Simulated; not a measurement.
# NbP2: altered inputs and their outcomes, part 3 of 3

Aim, for NbP2: alter the input in ways that users do by mistake, and trace each outcome to its cause.

DFT PBEsol, scalar-relativistic, plane waves, PAW.

The input of step 2, to which the differences refer:

```yaml
crystal:
  lattice:
    - [4.4440017392, -1.6518649596, 0.0]
    - [4.4440017392, 1.6518649596, 0.0]
    - [-3.6822424675, 0.0, 6.6228937678]
  atoms:
    - { symbol: Nb, position: [0.84014981, 0.84014981, 0.79883344] }
    - { symbol: Nb, position: [0.15985019, 0.15985019, 0.20116656] }
    - { symbol: P, position: [0.59729157, 0.59729157, 0.90151873] }
    - { symbol: P, position: [0.40270843, 0.40270843, 0.09848127] }
    - { symbol: P, position: [0.13267672, 0.13267672, 0.52639047] }
    - { symbol: P, position: [0.86732328, 0.86732328, 0.47360953] }
basis:
  ecutwfc: 420
kpoints:
  mp_grid: { grid: [12, 12, 6] }
hamiltonian:
  xc: pbesol
scf:
  occupations: { method: gaussian, width: 0.1 }
output:
  forces: true
  stress: true
  eigenvalues: true
  populations: true
```

**5. Trial 2: an altered input**

Edit input.yaml of step 2 so:

```diff
@@ -18,2 +18,3 @@
   xc: pbesol
+  functional: pbe
 scf:
@@ -24,2 +25 @@
   eigenvalues: true
-  populations: true
```

Launch:

```console
$ dft run input.yaml --threads 1 --pin off --max-ram 2560MiB --backend cpu --events-out ev --progress --plain --runs-dir out
```

Standard output:

```text
Error: YAML parse error: error: line 19 column 3: unknown field `functional`, expected one of xc, dispersion, noncollinear_xc, pseudopotentials, hubbard, deformation_potential_offset, integrals
  --> <input>:19:3
   |
17 | hamiltonian:
18 |   xc: pbesol
19 |   functional: pbe
   |   ^ unknown field `functional`, expected one of xc, dispersion, noncollinear_xc, pseudopotentials, hubbard, deformation_potential_offset, integrals
20 | scf:
21 |   occupations: { method: gaussian, width: 0.1 }
   |
```

It took 0.03 s on 1 thread of Intel Xeon at 2.70GHz, shared host; peak memory 0.026 GiB.

Cause: The input was turned down. The fault is a key that the program doesn't know. The parser takes only the keys that it knows. The cure is the key removed, its setting being given under the right name.

**6. Trial 3**

Edit input.yaml of step 2 so:

```diff
@@ -20,2 +20,3 @@
   occupations: { method: gaussian, width: 0.1 }
+  max_iter: 2
 output:
@@ -24,2 +25 @@
   eigenvalues: true
-  populations: true
```

Launch:

```console
$ dft run input.yaml --threads 1 --pin off --max-ram 2560MiB --backend cpu --events-out ev --progress --plain --runs-dir out
```

Standard output:

```text
Warning: RAYON_NUM_THREADS=1 ignored (pool sized by the plan → 1); use --threads N
Engine: dft, x86_64-unknown-linux-gnu
Pseudopotentials: kind: paw
Pseudopotential: Nb, paw, valence charge 13, recommended cutoff 420 eV (normal), Nb.paw
Pseudopotential: P, paw, valence charge 5, recommended cutoff 420 eV (normal), P.paw
Functional definition: PBEsol
  exchange = pbesol_x
  correlation = pbesol_c
Crystal: 6 atoms, lattice volume = 97.236 Å³
Basis set: ecut = 420 eV, 1899 PW (Γ), exchange–correlation on 64×64×108 points (8 copies of the dense FFT grid, shifted against one another)
Bands: 29, of which v1, the nominal top of the filled ones, is band 23 counted from 1 (22 counted from 0)
Symmetry: 4 space group operations
Space group: C2/m (ITA 12), of the structure as read, at distance tolerance 4.6e-5 Å
k-points: 242 of 864
Non-local potential: Nb, projectors of the file, l = 0: 3, l = 1: 2, l = 2: 2, l = 3: 1
Non-local potential: P, projectors of the file, l = 0: 2, l = 1: 2, l = 2: 2
PAW form: soft (Blöchl's): semilocal exchange-correlation on the pseudo side does not see the compensation charge
PAW frozen core: Nb, regenerated for the run's functional, and the local potential with it (the file was generated under x = pbe(κ = 0.804, μ = 0.2195149727645171), c = pbe(β = 0.06672455060314922))
PAW frozen core: P, regenerated for the run's functional, and the local potential with it (the file was generated under x = pbe(κ = 0.804, μ = 0.2195149727645171), c = pbe(β = 0.06672455060314922))
PAW one-centre angular grid: Nb, 590 points (default); XC on 64 Gauss nodes
PAW one-centre angular grid: P, 110 points (default); XC on 64 Gauss nodes
Initial density: superposition of atomic densities (neutral atoms: chi_scale 0, normalization atom), corrected by the library's trained network
Initial wavefunctions: pseudopotential atomic-orbital guess
Functional: x = pbesol(κ = 0.804, μ = 0.12345679012345678), c = pbesol(β = 0.046)
SCF iter   1: F=—  HF=-11955.782509 eV  |F-HF|=—  |Δ(HF+E_count)|=         —  Δρ=6.29e-3  dr2=4.34e-2  ethr=1.77e-3  ⟨swp⟩=4.5  Hψ=72967  notcnv=0
preconditioner: auto → Kerker (q_TF=auto, 2.408 Å⁻¹)  [metal: Δε(μ)=0.031 eV  Ē_g=7.100 eV  σ=0.100 eV  W_gap=0.17  n_scr=20 (ndim 8)  ℏωp=20.6 eV  f_vac=0.000  D(μ)=0.30/eV (n_scr^D=0)]
SCF iter   2: F=—  HF=-11955.780649 eV  |F-HF|=—  |Δ(HF+E_count)|=   1.86e-3  Δρ=3.54e-3  dr2=1.50e-2  ethr=9.43e-5  ⟨swp⟩=3.9  Hψ=36529  notcnv=0
Error: did not converge after 2 iterations: dr2 = 1.50e-2 (threshold 1.00e-7), under the density mixer `msr1`, which `scf.mixing.algorithm: auto` chose by the deck's other keys (type `scf.mixing.algorithm: msr1` to keep it); raise `scf.max_iter`, which need not help a stalled SCF, or adjust the mixing (`scf.mixing`) or, under a smearing, its width (`scf.occupations.width`, in either direction: another width is another result); this SCF holds its density and magnetisation to the symmetry operations that it keeps, and cannot end on a state that breaks one of them: if the state sought breaks one, re-run with `crystal.symmetry.detect: false`, without `crystal.symmetry.time_reversal: true`, on a non-collinear deck whose state breaks time reversal, with `crystal.symmetry.time_reversal: false` beside it (there exact exchange or a DFT+U term alone can polarise the run; a magnetic state wants starting moments), where the deck allows it (that run may end on another state, and need not converge either); this run sums exchange and correlation on more points than the dense box has (`basis.xc_grid`), where a deck that converges on the dense box may not converge: try another level (where the key is left out runs that use forces, runs that use the stress, dielectric runs by a finite field, finite-displacement phonons, runs of phonons.displacement_patterns under a GGA or a meta-GGA, phonons by method: dfpt, dielectric runs by the response, runs on support functions, runs on PAW files under a meta-GGA or a hybrid on one, runs at kind: all_electron or under a hybrid on a GGA, runs under a text's formulas of a gradient, and runs on PAW files that evaluate rPW86 or Becke's exchange or LYP's correlation can take a finer level, which can go by the root key accuracy; a number is taken as typed), or, where it is served, `1`, the dense box, on which forces and the stress change with where the atoms sit on the grid; a lower level also moves a field's Born charges, by the response (dielectric, § Limitations, in the input reference) or by a finite field; under a meta-GGA, try another mixer (`scf.mixing.algorithm: anderson` or `broyden`); mind that the stability of the state on which such a run converges can go unchecked at the default of `scf.lower_state_search`; see `basis.xc_grid`, Limitations — the other mixer that `auto` picks from is left to try (`scf.mixing.algorithm: broyden`); it can need more iterations, either can converge an SCF that the other leaves open, and the two can end on different states; the input reference at `scf.mixing.algorithm` says more, and from which start to try it
```

Run time: 24 s. Hardware: 1 thread of Intel Xeon at 2.70GHz, shared host; peak memory 0.71 GiB.

What went wrong: The run did not converge. The fault is too few SCF iterations allowed. The limit came before the density residual met its threshold. The cure is a higher limit, or the default one.

**7. Summary of results**

The summary covers parts 1 to 3.

| quantity | value |
| --- | --- |
| trial 1 | a relaxation cut at too few steps: not converged |
| trial 2 | a key that the program doesn't know: refused |
| trial 3 | too few SCF iterations allowed: not converged |

**Reading.** The listed cell is far from this method's equilibrium (-5.5 GPa, forces up to 0.32 eV/Å), so its values are not those of the relaxed crystal. Of the 3 altered inputs in this session: 1 refused and 2 not converged or ended by an error.
